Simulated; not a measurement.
# Ta3N5: the cell at several levels of theory

Aim: relax the known phase of Ta3N5 (Cmcm) with 16 atoms a cell with PBE, r2SCAN, PBEsol and LDA and see how far the functionals disagree on the cell.

Code: an electronic-structure code. PAW datasets, plane waves, zero pressure. Computed at 0 K without zero-point motion; spin polarisation is off.

### 1 The structure to begin with

Space group Cmcm (No. 63), orthorhombic; conventional cell a = 3.886 Å, b = 10.212 Å, c = 10.262 Å, 12.73 Å³ an atom. Ta has 6 N at 2.04–2.14 Å; Ta has 6 N at 1.96–2.24 Å; N has 4 Ta at 2.06–2.22 Å; N has 3 Ta at 1.96–2.04 Å; N has 4 Ta at 2.03–2.24 Å.

The structure in full:

```cif
data_structure
_symmetry_space_group_name_H-M 'Cmcm'
_symmetry_Int_Tables_number 63
_cell_length_a 3.8862
_cell_length_b 10.2118
_cell_length_c 10.2624
_cell_angle_alpha 90.000
_cell_angle_beta 90.000
_cell_angle_gamma 90.000
_cell_volume 407.26
loop_
_atom_site_label
_atom_site_type_symbol
_atom_site_symmetry_multiplicity
_atom_site_Wyckoff_symbol
_atom_site_fract_x
_atom_site_fract_y
_atom_site_fract_z
_atom_site_occupancy
Ta1 Ta 4 c 0.00000 0.19710 0.75000 1
Ta2 Ta 8 f 0.00000 0.13455 0.05906 1
N1 N 4 c 0.50000 0.26322 0.75000 1
N2 N 8 f 0.00000 0.04701 0.61949 1
N3 N 8 f 0.00000 0.30862 0.57378 1
```

### 2 Relaxation with PBE

The input, input.yaml:

```yaml
crystal:
  lattice:
    - [1.9431, -5.1059, 0.0]
    - [1.9431, 5.1059, 0.0]
    - [0.0, 0.0, 10.2624]
  atoms:
    - { symbol: Ta, position: [0.8029, 0.1971, 0.25] }
    - { symbol: Ta, position: [0.1971, 0.8029, 0.75] }
    - { symbol: Ta, position: [0.86545, 0.13455, 0.55906] }
    - { symbol: Ta, position: [0.13455, 0.86545, 0.05906] }
    - { symbol: Ta, position: [0.13455, 0.86545, 0.44094] }
    - { symbol: Ta, position: [0.86545, 0.13455, 0.94094] }
    - { symbol: "N", position: [0.23678, 0.76322, 0.25] }
    - { symbol: "N", position: [0.76322, 0.23678, 0.75] }
    - { symbol: "N", position: [0.95299, 0.04701, 0.11949] }
    - { symbol: "N", position: [0.04701, 0.95299, 0.61949] }
    - { symbol: "N", position: [0.04701, 0.95299, 0.88051] }
    - { symbol: "N", position: [0.95299, 0.04701, 0.38051] }
    - { symbol: "N", position: [0.69138, 0.30862, 0.07378] }
    - { symbol: "N", position: [0.30862, 0.69138, 0.57378] }
    - { symbol: "N", position: [0.30862, 0.69138, 0.92622] }
    - { symbol: "N", position: [0.69138, 0.30862, 0.42622] }
kpoints:
  mp_grid: { grid: [6, 6, 2] }
hamiltonian:
  xc: pbe
scf:
  occupations: { method: fermi_dirac, width: 0.02 }
relax:
  f_tol: 0.005
  cell: {}
```

On the command line:

```console
> dft run input.yaml --threads 8 --pin off --max-ram 20275MiB --backend cpu --events-out ev --progress --plain --runs-dir out
```

The log of the run:

```text
Warning: RAYON_NUM_THREADS=8 ignored (pool sized by the plan → 8); use --threads N
Engine: dft, aarch64-unknown-linux-gnu
Pseudopotentials: kind: paw
Pseudopotential: Ta, paw, valence charge 13, recommended cutoff 420 eV (normal), Ta.paw
Pseudopotential: N, paw, valence charge 5, recommended cutoff 420 eV (normal), N.paw
Functional definition: PBE
  parameter kappa = 0.804
  parameter beta = 0.06672455060314922
  exchange = pbe_x(kappa = kappa, mu = beta*pi^2/3)
  correlation = pbe_c(beta = beta)
Crystal: 16 atoms, lattice volume = 203.632 Å³
Basis set: ecut = 420 eV, 3985 PW (Γ), exchange–correlation on 80×80×144 points (8 copies of the dense FFT grid, shifted against one another)
Bands: 80, of which v1, the nominal top of the filled ones, is band 64 counted from 1 (63 counted from 0)
Symmetry: 8 space group operations
Space group: Cmcm (ITA 63), of the structure as read, at distance tolerance 5.9e-5 Å
k-points: 26 of 72
Non-local potential: Ta, projectors of the file, l = 0: 3, l = 1: 2, l = 2: 2, l = 3: 1
Non-local potential: N, projectors of the file, l = 0: 2, l = 1: 2, l = 2: 1
PAW form: soft (Blöchl's): semilocal exchange-correlation on the pseudo side does not see the compensation charge
PAW one-centre angular grid: Ta, 590 points (default); XC on 64 Gauss nodes
PAW one-centre angular grid: N, 110 points (default); XC on 64 Gauss nodes
Initial density: superposition of atomic densities (neutral atoms: chi_scale 0, normalization atom), corrected by the library's trained network
Initial wavefunctions: pseudopotential atomic-orbital guess
Functional: x = pbe(κ = 0.804, μ = 0.2195149727645171), c = pbe(β = 0.06672455060314922)
SCF iter   1: F=—  HF=-63450.188701 eV  |F-HF|=—  |Δ(HF+E_count)|=         —  Δρ=7.34e-3  dr2=9.50e-2  ethr=1.77e-3  ⟨swp⟩=7.2  Hψ=7881  notcnv=0  defer=70
preconditioner: auto → Resta (q_TF=auto, 2.525 Å⁻¹)  ε∞=7.2  [insulator: Δε(μ)=1.334 eV  Ē_g=9.367 eV  σ=0.020 eV  W_gap=1.00  n_scr=56 (ndim 8)  ℏωp=23.3 eV  f_vac=0.062  D(μ)=0.00/eV (n_scr^D=0)  ε∞_Penn≈7.2]
SCF iter   2: F=—  HF=-63450.171585 eV  |F-HF|=—  |Δ(HF+E_count)|=   1.71e-2  Δρ=3.48e-3  dr2=1.12e-2  ethr=7.42e-5  ⟨swp⟩=2.3  Hψ=3437  notcnv=0  defer=257
SCF iter   3: F=—  HF=-63450.171787 eV  |F-HF|=—  |Δ(HF+E_count)|=   2.02e-4  Δρ=1.62e-3  dr2=3.19e-3  ethr=8.72e-6  ⟨swp⟩=2.1  Hψ=2656  notcnv=0  defer=257
SCF iter   4: F=—  HF=-63450.172067 eV  |F-HF|=—  |Δ(HF+E_count)|=   2.80e-4  Δρ=2.49e-4  dr2=1.11e-4  ethr=2.49e-6  ⟨swp⟩=2.0  Hψ=2838  notcnv=0  defer=257
SCF iter   5: F=—  HF=-63450.172107 eV  |F-HF|=—  |Δ(HF+E_count)|=   4.05e-5  Δρ=1.27e-4  dr2=4.77e-5  ethr=8.71e-8  ⟨swp⟩=2.0  Hψ=2863  notcnv=0  defer=257
SCF iter   6: F=—  HF=-63450.172003 eV  |F-HF|=—  |Δ(HF+E_count)|=   1.04e-4  Δρ=3.96e-5  dr2=3.94e-6  ethr=3.73e-8  ⟨swp⟩=2.0  Hψ=2821  notcnv=0  defer=257
SCF iter   7: F=—  HF=-63450.172005 eV  |F-HF|=—  |Δ(HF+E_count)|=   2.14e-6  Δρ=1.16e-5  dr2=2.82e-7  ethr=3.07e-9  ⟨swp⟩=2.0  Hψ=2861  notcnv=0  defer=257
SCF iter   8: F=-63450.172006 eV  HF=-63450.172006 eV  |F-HF|=2.88e-8  |Δ(HF+E_count)|=   4.20e-7  Δρ=2.55e-6  dr2=2.07e-8  ethr=7.81e-11  ⟨swp⟩=5.0  Hψ=7258  notcnv=0
SCF 1 converged in 8 iterations: F = -63450.172006 eV  dr2 = 2.07e-8
relax step   1: F+E_penalty+E_count = -63450.17200578 eV  Δ(F+E_penalty+E_count) = +0.000e0 eV  max|allowed force component| = 1.469e-1 eV/Å  Δτ_max = 0.0000 Å  P = +5.339 GPa  Ω = 203.632 Å³  (8 SCF iters, dr2 threshold 1.00e-7 eV, accepted)
Crystal: 16 atoms, lattice volume = 208.913 Å³
Basis set: ecut = 420 eV, 4133 PW (Γ), exchange–correlation on 80×80×144 points (8 copies of the dense FFT grid, shifted against one another)
Initial density: handed on by an earlier stage of this run
Initial wavefunctions: those handed on with the density
iter 1 solved again at ethr=4.63e-5 eV; its pass at ethr=3.10e-3 eV (dr2=5.92e-2 eV) is discarded
SCF iter   1: F=—  HF=-63450.240136 eV  |F-HF|=—  |Δ(HF+E_count)|=         —  Δρ=5.44e-3  dr2=6.44e-2  ethr=4.63e-5  ⟨swp⟩=4.5  Hψ=8887  notcnv=0  defer=1
preconditioner: auto → Resta (q_TF=auto, 2.514 Å⁻¹)  ε∞=7.3  [insulator: Δε(μ)=1.228 eV  Ē_g=9.126 eV  σ=0.020 eV  W_gap=1.00  n_scr=68 (ndim 8)  ℏωp=23.0 eV  f_vac=0.069  D(μ)=0.00/eV (n_scr^D=0)  ε∞_Penn≈7.3]
SCF iter   2: F=—  HF=-63450.225575 eV  |F-HF|=—  |Δ(HF+E_count)|=   1.46e-2  Δρ=1.63e-3  dr2=7.96e-3  ethr=4.63e-5  ⟨swp⟩=2.0  Hψ=3535  notcnv=0
SCF iter   3: F=—  HF=-63450.224248 eV  |F-HF|=—  |Δ(HF+E_count)|=   1.33e-3  Δρ=9.05e-4  dr2=2.96e-3  ethr=6.22e-6  ⟨swp⟩=2.3  Hψ=2576  notcnv=0
SCF iter   4: F=—  HF=-63450.223723 eV  |F-HF|=—  |Δ(HF+E_count)|=   5.25e-4  Δρ=2.44e-4  dr2=2.18e-4  ethr=2.31e-6  ⟨swp⟩=2.0  Hψ=3005  notcnv=0
SCF iter   5: F=—  HF=-63450.223730 eV  |F-HF|=—  |Δ(HF+E_count)|=   7.69e-6  Δρ=2.13e-4  dr2=1.12e-4  ethr=1.71e-7  ⟨swp⟩=2.0  Hψ=3110  notcnv=0
SCF iter   6: F=—  HF=-63450.223744 eV  |F-HF|=—  |Δ(HF+E_count)|=   1.36e-5  Δρ=4.93e-5  dr2=7.32e-6  ethr=8.78e-8  ⟨swp⟩=2.0  Hψ=3060  notcnv=0
SCF iter   7: F=-63450.223756 eV  HF=-63450.223755 eV  |F-HF|=1.33e-6  |Δ(HF+E_count)|=   1.07e-5  Δρ=1.54e-5  dr2=8.90e-7  ethr=1.25e-9  ⟨swp⟩=5.0  Hψ=7287  notcnv=0
SCF 2 converged in 7 iterations: F = -63450.223756 eV  dr2 = 8.90e-7
relax step   2: F+E_penalty+E_count = -63450.22375590 eV  Δ(F+E_penalty+E_count) = -5.175e-2 eV  max|allowed force component| = 1.039e-1 eV/Å  Δτ_max = 0.0090 Å  P = -1.360 GPa  Ω = 208.913 Å³  energy of the carried Pulay correction = -1.558e-2 eV  (7 SCF iters, dr2 threshold 1.60e-6 eV, accepted)
Crystal: 16 atoms, lattice volume = 207.813 Å³
Basis set: ecut = 420 eV, 4117 PW (Γ), exchange–correlation on 80×80×144 points (8 copies of the dense FFT grid, shifted against one another)
iter 1 solved again at ethr=1.76e-6 eV; its pass at ethr=3.10e-3 eV (dr2=2.25e-3 eV) is discarded
SCF iter   1: F=—  HF=-63450.233084 eV  |F-HF|=—  |Δ(HF+E_count)|=         —  Δρ=1.03e-3  dr2=2.04e-3  ethr=1.76e-6  ⟨swp⟩=3.3  Hψ=7837  notcnv=0  defer=3
preconditioner: auto → Resta (q_TF=auto, 2.517 Å⁻¹)  ε∞=7.3  [insulator: Δε(μ)=1.296 eV  Ē_g=9.190 eV  σ=0.020 eV  W_gap=1.00  n_scr=68 (ndim 8)  ℏωp=23.0 eV  f_vac=0.063  D(μ)=0.00/eV (n_scr^D=0)  ε∞_Penn≈7.3]
SCF iter   2: F=—  HF=-63450.232630 eV  |F-HF|=—  |Δ(HF+E_count)|=   4.54e-4  Δρ=3.85e-4  dr2=2.97e-4  ethr=1.59e-6  ⟨swp⟩=2.0  Hψ=3150  notcnv=0
SCF iter   3: F=—  HF=-63450.232481 eV  |F-HF|=—  |Δ(HF+E_count)|=   1.49e-4  Δρ=2.04e-4  dr2=1.01e-4  ethr=2.32e-7  ⟨swp⟩=2.3  Hψ=2853  notcnv=0
SCF iter   4: F=—  HF=-63450.232468 eV  |F-HF|=—  |Δ(HF+E_count)|=   1.26e-5  Δρ=4.52e-5  dr2=7.13e-6  ethr=7.88e-8  ⟨swp⟩=2.0  Hψ=2999  notcnv=0
SCF iter   5: F=—  HF=-63450.232472 eV  |F-HF|=—  |Δ(HF+E_count)|=   3.84e-6  Δρ=3.89e-5  dr2=3.88e-6  ethr=1.25e-9  ⟨swp⟩=5.4  Hψ=7317  notcnv=0
SCF iter   6: F=-63450.232473 eV  HF=-63450.232472 eV  |F-HF|=2.46e-7  |Δ(HF+E_count)|=   1.74e-7  Δρ=9.74e-6  dr2=3.00e-7  ethr=1.25e-9  ⟨swp⟩=3.3  Hψ=7841  notcnv=0
SCF 3 converged in 6 iterations: F = -63450.232473 eV  dr2 = 3.00e-7
relax step   3: F+E_penalty+E_count = -63450.23247254 eV  Δ(F+E_penalty+E_count) = -8.717e-3 eV  max|allowed force component| = 7.400e-2 eV/Å  Δτ_max = 0.0039 Å  P = -0.106 GPa  Ω = 207.813 Å³  energy of the carried Pulay correction = -1.237e-2 eV  (6 SCF iters, dr2 threshold 1.60e-6 eV, accepted)
[... 9 lines left out ...]
relax step   4: F+E_penalty+E_count = -63450.23357986 eV  Δ(F+E_penalty+E_count) = -1.107e-3 eV  max|allowed force component| = 2.365e-2 eV/Å  Δτ_max = 0.0054 Å  P = +0.039 GPa  Ω = 207.783 Å³  energy of the carried Pulay correction = -1.228e-2 eV  (5 SCF iters, dr2 threshold 3.42e-7 eV, accepted)
[... 10 lines left out ...]
relax step   5: F+E_penalty+E_count = -63450.23370012 eV  Δ(F+E_penalty+E_count) = -1.203e-4 eV  max|allowed force component| = 2.104e-2 eV/Å  Δτ_max = 0.0047 Å  P = -0.016 GPa  Ω = 207.773 Å³  energy of the carried Pulay correction = -1.226e-2 eV  (6 SCF iters, dr2 threshold 3.50e-8 eV, accepted)
[... 9 lines left out ...]
relax step   6: F+E_penalty+E_count = -63450.23376046 eV  Δ(F+E_penalty+E_count) = -6.034e-5 eV  max|allowed force component| = 6.396e-3 eV/Å  Δτ_max = 0.0014 Å  P = +0.003 GPa  Ω = 207.776 Å³  energy of the carried Pulay correction = -1.226e-2 eV  (6 SCF iters, dr2 threshold 2.77e-8 eV, accepted)
[... 9 lines left out ...]
relax step   7: F+E_penalty+E_count = -63450.23375537 eV  Δ(F+E_penalty+E_count) = +5.086e-6 eV  max|allowed force component| = 7.734e-4 eV/Å  Δτ_max = 0.0002 Å  P = -0.001 GPa  Ω = 207.779 Å³  energy of the carried Pulay correction = -1.227e-2 eV  (5 SCF iters, dr2 threshold 2.56e-9 eV, accepted)
[... 9 lines left out ...]
relax step   8: F+E_penalty+E_count = -63450.24760161 eV  Δ(F+E_penalty+E_count) = -1.385e-2 eV  max|allowed force component| = 4.630e-4 eV/Å  Δτ_max = 0.0000 Å  P = +0.099 GPa  Ω = 207.779 Å³  stress off target by 1.10e-1 GPa  SCF on the basis re-selected at this cell (its energy is not comparable with the rows above)  (6 SCF iters)
[... 10 lines left out ...]
relax step   9: F+E_penalty+E_count = -63450.24738305 eV  Δ(F+E_penalty+E_count) = +2.186e-4 eV  max|allowed force component| = 7.854e-4 eV/Å  Δτ_max = 0.0003 Å  P = +0.001 GPa  Ω = 207.864 Å³  energy of the carried Pulay correction = -2.475e-4 eV  (5 SCF iters, dr2 threshold 3.04e-8 eV, accepted)
iter 1 solved again at ethr=4.10e-8 eV; its pass at ethr=3.10e-3 eV (dr2=5.25e-5 eV) is discarded
SCF iter   1: F=—  HF=-63450.247665 eV  |F-HF|=—  |Δ(HF+E_count)|=         —  Δρ=3.92e-5  dr2=9.23e-8  ethr=4.10e-8  ⟨swp⟩=4.5  Hψ=15435  notcnv=0
preconditioner: auto → Resta (q_TF=auto, 2.516 Å⁻¹)  ε∞=7.3  [insulator: Δε(μ)=1.287 eV  Ē_g=9.190 eV  σ=0.020 eV  W_gap=1.00  n_scr=68 (ndim 8)  ℏωp=23.0 eV  f_vac=0.064  D(μ)=0.00/eV (n_scr^D=0)  ε∞_Penn≈7.3]
SCF iter   2: F=—  HF=-63450.247597 eV  |F-HF|=—  |Δ(HF+E_count)|=   6.84e-5  Δρ=1.98e-5  dr2=2.18e-8  ethr=7.21e-11  ⟨swp⟩=3.0  Hψ=4204  notcnv=0
SCF iter   3: F=—  HF=-63450.247612 eV  |F-HF|=—  |Δ(HF+E_count)|=   1.50e-5  Δρ=3.98e-6  dr2=4.82e-9  ethr=1.70e-11  ⟨swp⟩=2.0  Hψ=2843  notcnv=0
SCF iter   4: F=—  HF=-63450.247613 eV  |F-HF|=—  |Δ(HF+E_count)|=   5.65e-7  Δρ=4.90e-7  dr2=7.09e-10  ethr=3.77e-12  ⟨swp⟩=2.0  Hψ=3015  notcnv=0
SCF iter   5: F=—  HF=-63450.247613 eV  |F-HF|=—  |Δ(HF+E_count)|=   4.83e-9  Δρ=2.20e-7  dr2=1.61e-10  ethr=1.00e-12  ⟨swp⟩=5.0  Hψ=6958  notcnv=0
SCF iter   6: F=-63450.247613 eV  HF=-63450.247613 eV  |F-HF|=7.28e-12  |Δ(HF+E_count)|=  3.78e-10  Δρ=1.35e-7  dr2=2.26e-11  ethr=1.00e-12  ⟨swp⟩=4.8  Hψ=6530  notcnv=0
SCF 10 converged in 6 iterations: F = -63450.247613 eV  dr2 = 2.26e-11
relax step  10: F+E_penalty+E_count = -63450.24761258 eV  Δ(F+E_penalty+E_count) = -2.295e-4 eV  max|allowed force component| = 7.171e-4 eV/Å  Δτ_max = 0.0000 Å  P = +0.002 GPa  Ω = 207.864 Å³  stress off target by 9.67e-3 GPa  SCF on the basis re-selected at this cell (its energy is not comparable with the rows above)  (6 SCF iters)
basis re-selected at this cell: Δ(F+E_penalty+E_count) = -2.295e-4 eV, ΔP = +0.001 GPa vs the last step (what re-selecting the basis moved, of the pressure what is left beyond the Pulay correction that the steps carried, after the strain that the cell walked since its last selection, with what the two solves' SCF thresholds leave and, on support functions, any second-order correction that the steps lacked; it is no measure of the basis error at this ecutwfc). This SCF's stress stands 9.67e-3 GPa from its target on what of the cell is left free (relax.cell.stress_tol is 5.00e-2 GPa) and its largest allowed force component is 7.17e-4 eV/Å (relax.f_tol is 5.00e-3 eV/Å): within both
SCF converged after 6 iterations
Free energy (F): -63450.247613 eV
Harris-Foulkes:  -63450.247613 eV  (|F-HF|=7.28e-12)
Internal energy: -63450.247613 eV  (E = F + TS)
E sigma→0 (E₀):  -63450.247613 eV
Fermi energy:    12.265106 eV
--- Per-component energies (eV) ---
  E_band       = -1030.947584
  E_kinetic    = 3487.358751
  E_local      = -7535.686113  (includes V_loc(G=0)·N_el)
  E_nonlocal   = 541.747210
  E_hartree    = 2663.620089
  E_xc         = -1908.631518
  E_vxc        = -1983.518201  (∫ρ·V_xc dr)
  E_paw        = -51651.499107  (= ΣΔE_a)
  E_vpaw       = -868.091350  (= ΣTr[D̂ρ^β])
  E_aug_tail   = 0.001840  (compensation charges beyond the density's cutoff)
  E_ewald      = -9047.158765
  E_smearing   = -0.000000  (= −TS)
  E_closure    = 0.000000  (closes the sum)
  Σ components = -63450.247613   (vs F -63450.247613, Δ=0.00e0)
--- Forces (eV/Å), atoms counted from 1 ---
  atom   1  Ta     0.00000000     0.00019269     0.00000000
  atom   2  Ta     0.00000000    -0.00019269     0.00000000
  atom   3  Ta    -0.00000000     0.00071706    -0.00041228
  atom   4  Ta    -0.00000000    -0.00071706    -0.00041228
  atom   5  Ta    -0.00000000    -0.00071706     0.00041228
  atom   6  Ta    -0.00000000     0.00071706     0.00041228
  atom   7  N     -0.00000000     0.00025411     0.00000000
  atom   8  N     -0.00000000    -0.00025411     0.00000000
  atom   9  N      0.00000000    -0.00003710     0.00006160
  atom  10  N      0.00000000     0.00003710     0.00006160
  atom  11  N      0.00000000     0.00003710    -0.00006160
  atom  12  N      0.00000000    -0.00003710    -0.00006160
  atom  13  N      0.00000000    -0.00012752     0.00017401
  atom  14  N      0.00000000     0.00012752     0.00017401
  atom  15  N      0.00000000     0.00012752    -0.00017401
  atom  16  N      0.00000000    -0.00012752    -0.00017401
  max |Σ_I F_I| component: 2.60e-17 eV/Å
--- Stress (GPa, compression-positive) ---
        0.001868       0.000000      -0.000000
        0.000000      -0.004551       0.000000
       -0.000000       0.000000       0.009672
  P = ⅓ Tr σ = 0.0023 GPa (0.023 kbar)
--- Relaxed structure (8 steps of the walk, 8 accepted, 2 SCFs on fresh bases) ---
  F+E_penalty+E_count = -63450.24761258 eV   max|allowed force component| = 7.171e-4 eV/Å   (the final SCF, on the basis selected at the relaxed cell)
  cell:  # Å, volume = 207.8639 Å³
    - [1.9506736017138495, -5.1525375389041255, -9.971984759244475e-34]
    - [1.9506736017138495, 5.1525375389041255, -3.7039904330024743e-34]
    - [-3.611460150728937e-33, 6.299052564055887e-34, 10.340544099754673]
  atoms:
    - { symbol: Ta, position: [0.802274707711535, 0.19772529228846503, 0.25] }
    - { symbol: Ta, position: [0.19772529228846503, 0.802274707711535, 0.75] }
    - { symbol: Ta, position: [0.8666234391223605, 0.13337656087763972, 0.5595117773695403] }
    - { symbol: Ta, position: [0.13337656087763972, 0.8666234391223605, 0.059511777369540296] }
    - { symbol: Ta, position: [0.13337656087763972, 0.8666234391223605, 0.4404882226304598] }
    - { symbol: Ta, position: [0.8666234391223605, 0.13337656087763972, 0.9404882226304598] }
    - { symbol: N, position: [0.2367475268211054, 0.7632524731788946, 0.25] }
    - { symbol: N, position: [0.7632524731788946, 0.2367475268211054, 0.75] }
    - { symbol: N, position: [0.9530649179674662, 0.04693508203253388, 0.11924048915043801] }
    - { symbol: N, position: [0.04693508203253388, 0.9530649179674662, 0.619240489150438] }
    - { symbol: N, position: [0.04693508203253388, 0.9530649179674662, 0.8807595108495619] }
    - { symbol: N, position: [0.9530649179674662, 0.04693508203253388, 0.3807595108495619] }
    - { symbol: N, position: [0.6914246069882639, 0.30857539301173625, 0.07393091162234898] }
    - { symbol: N, position: [0.30857539301173625, 0.6914246069882639, 0.5739309116223491] }
    - { symbol: N, position: [0.30857539301173625, 0.6914246069882639, 0.9260690883776515] }
    - { symbol: N, position: [0.6914246069882639, 0.30857539301173625, 0.42606908837765095] }
```

Wall time 25 s (8 threads of Arm Neoverse V2, shared host); peak memory 1.2 GiB.

The path of the relaxation:

| step | energy change (meV/atom) | largest force (eV/Å) | pressure (GPa) | volume (Å³/atom) |
| --- | --- | --- | --- | --- |
| 1 | 0.0 | 0.1469 | 5.34 | 12.727 |
| 2 | -3.2 | 0.1039 | -1.36 | 13.057 |
| 3 | -3.8 | 0.0740 | -0.11 | 12.988 |
| 4 | -3.8 | 0.0236 | 0.04 | 12.986 |
| 5 | -3.9 | 0.0210 | -0.02 | 12.986 |
| 6 | -3.9 | 0.0064 | 0.00 | 12.986 |
| 7 | -3.9 | 0.0008 | 0.00 | 12.986 |
| 8 | -4.7 | 0.0005 | 0.10 | 12.986 |
| 9 | -4.7 | 0.0008 | 0.00 | 12.992 |
| 10 | -4.7 | 0.0007 | 0.00 | 12.992 |

Step 8 solves the same cell on a plane-wave basis chosen anew, so the energy can jump there without a move.

The table lists every geometry solved, with passes on a fresh basis, whose energies don't compare exactly with the rows above.

```
                       before   after   change
                a (Å)   3.886   3.901  +0.39 %
                b (Å)  10.212  10.305  +0.91 %
                c (Å)  10.262  10.341  +0.76 %
     volume (Å³/atom)  12.727  12.991  +2.08 %
shortest distance (Å)   1.955   1.958  +0.16 %
          space group    Cmcm    Cmcm     same
```

[end of part 1 of 4]
